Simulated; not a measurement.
Geometry optimisation, DFT r2SCAN, scalar-relativistic, plane waves, PAW.

Input file:

```yaml
accuracy: low
crystal:
  lattice:
    - [5.7868, 0.0, 0.0]
    - [0.0, 5.663, 0.0]
    - [0.0, 0.0, 15.176263]
  atoms:
    - { symbol: W, position: [0.0, 0.0, 0.0658924] }
    - { symbol: C, position: [0.0, 0.25, 0.1759659] }
    - { symbol: W, position: [0.25, 0.0, 0.2310027] }
    - { symbol: C, position: [0.25, 0.25, 0.3410763] }
    - { symbol: W, position: [0.0, 0.5, 0.0658924] }
    - { symbol: C, position: [0.0, 0.75, 0.1759659] }
    - { symbol: W, position: [0.25, 0.5, 0.2310027] }
    - { symbol: C, position: [0.25, 0.75, 0.3410763] }
    - { symbol: W, position: [0.5, 0.0, 0.0658924] }
    - { symbol: C, position: [0.5, 0.25, 0.1759659] }
    - { symbol: W, position: [0.75, 0.0, 0.2310027] }
    - { symbol: C, position: [0.75, 0.25, 0.3410763] }
    - { symbol: W, position: [0.5, 0.5, 0.0658924] }
    - { symbol: C, position: [0.5, 0.75, 0.1759659] }
    - { symbol: W, position: [0.75, 0.5, 0.2310027] }
    - { symbol: C, position: [0.75, 0.75, 0.3410763] }
    - { symbol: F, position: [0.7489453, 0.002139, 0.377976] }
basis:
  ecutwfc: 500.0
kpoints:
  mp_grid: { grid: [2, 2, 1] }
hamiltonian:
  xc: r2scan
  pseudopotentials: { kind: paw, paw: { folder: soft_1 } }
scf:
  occupations: { method: fermi_dirac, width: 0.05 }
  lower_state_search: "off"
relax:
  f_tol: 0.08
  max_steps: 25
  adjacent_minimum: "off"
  constraints: [{ sites: [0, 4, 8, 12] }]
```

Launched with:

```bash
$ dft run input.yaml --threads 2 --pin off --max-ram 5120MiB --backend cpu --events-out ev --progress --plain --runs-dir out
```

Problem. Where does it end, and by what steps?

Solution. It did not converge within its limit. Limits of this set-up: coarse k mesh, thin slab, slab without dipole correction, low accuracy level. After 24 steps the energy has fallen by 13.553 eV; F17 moved furthest, 1.51 Å. Parted: W11–F17 (2.23 → 3.18 Å). Joined: C4–W11 (3.63 → 2.39 Å), C4–C12 (2.89 → 1.44 Å), C4–W15 (3.63 → 2.39 Å), C8–W11 (3.63 → 2.43 Å), C8–W15 (3.63 → 2.42 Å), C8–C16 (2.89 → 1.32 Å).

```json
{"step": "0", "energy less start (eV)": "0.0000", "largest force component (eV/Å)": "3.784", "accepted": "yes"}
{"step": "1", "energy less start (eV)": "-1.8592", "largest force component (eV/Å)": "2.340", "accepted": "yes"}
{"step": "2", "energy less start (eV)": "-2.6654", "largest force component (eV/Å)": "2.992", "accepted": "yes"}
{"step": "3", "energy less start (eV)": "-3.5194", "largest force component (eV/Å)": "2.531", "accepted": "yes"}
{"step": "4", "energy less start (eV)": "-3.7557", "largest force component (eV/Å)": "1.145", "accepted": "yes"}
{"step": "5", "energy less start (eV)": "-4.0695", "largest force component (eV/Å)": "2.698", "accepted": "yes"}
{"step": "6", "energy less start (eV)": "-4.9261", "largest force component (eV/Å)": "3.406", "accepted": "yes"}
{"step": "7", "energy less start (eV)": "-5.6124", "largest force component (eV/Å)": "1.837", "accepted": "yes"}
{"step": "8", "energy less start (eV)": "-6.0849", "largest force component (eV/Å)": "1.596", "accepted": "yes"}
{"step": "9", "energy less start (eV)": "-6.3566", "largest force component (eV/Å)": "0.788", "accepted": "yes"}
{"step": "10", "energy less start (eV)": "-6.5576", "largest force component (eV/Å)": "0.404", "accepted": "yes"}
{"step": "11", "energy less start (eV)": "-6.6670", "largest force component (eV/Å)": "0.427", "accepted": "yes"}
{"step": "12", "energy less start (eV)": "-6.9000", "largest force component (eV/Å)": "0.966", "accepted": "yes"}
{"step": "13", "energy less start (eV)": "-7.2878", "largest force component (eV/Å)": "1.311", "accepted": "yes"}
{"step": "14", "energy less start (eV)": "-7.7935", "largest force component (eV/Å)": "1.681", "accepted": "yes"}
{"step": "15", "energy less start (eV)": "-8.4343", "largest force component (eV/Å)": "2.171", "accepted": "yes"}
{"step": "16", "energy less start (eV)": "-9.3376", "largest force component (eV/Å)": "2.786", "accepted": "yes"}
{"step": "17", "energy less start (eV)": "-10.2397", "largest force component (eV/Å)": "2.976", "accepted": "yes"}
{"step": "18", "energy less start (eV)": "-12.0443", "largest force component (eV/Å)": "3.194", "accepted": "yes"}
{"step": "19", "energy less start (eV)": "-12.1201", "largest force component (eV/Å)": "13.288", "accepted": "yes"}
{"step": "20", "energy less start (eV)": "-13.3691", "largest force component (eV/Å)": "0.986", "accepted": "yes"}
{"step": "21", "energy less start (eV)": "-13.3347", "largest force component (eV/Å)": "1.599", "accepted": "no"}
{"step": "22", "energy less start (eV)": "-13.5071", "largest force component (eV/Å)": "0.354", "accepted": "yes"}
{"step": "23", "energy less start (eV)": "-13.5401", "largest force component (eV/Å)": "0.207", "accepted": "yes"}
{"step": "24", "energy less start (eV)": "-13.5533", "largest force component (eV/Å)": "0.218", "accepted": "yes"}
```

```xyz
17
Lattice="5.7868 0.0000 0.0000 0.0000 5.6630 0.0000 0.0000 0.0000 15.1763" Properties=species:S:1:pos:R:3
W 0.000 0.000 1.000
C -0.044 1.414 2.501
W 1.490 -0.017 3.376
C 0.203 1.413 4.399
W 0.000 2.832 1.000
C 0.015 4.246 2.603
W 1.490 2.846 3.378
C 2.756 4.235 4.691
W 2.893 0.000 1.000
C 2.900 1.415 2.571
W 4.319 -0.027 3.467
C 4.675 1.410 4.981
W 2.893 2.832 1.000
C 2.950 4.246 2.438
W 4.319 2.851 3.468
C 4.013 4.243 5.099
F 4.458 1.403 6.301
```

Time of the run: 5.8 min on 2 threads of Arm Neoverse V2 (shared host), peak memory 1.4 GiB.
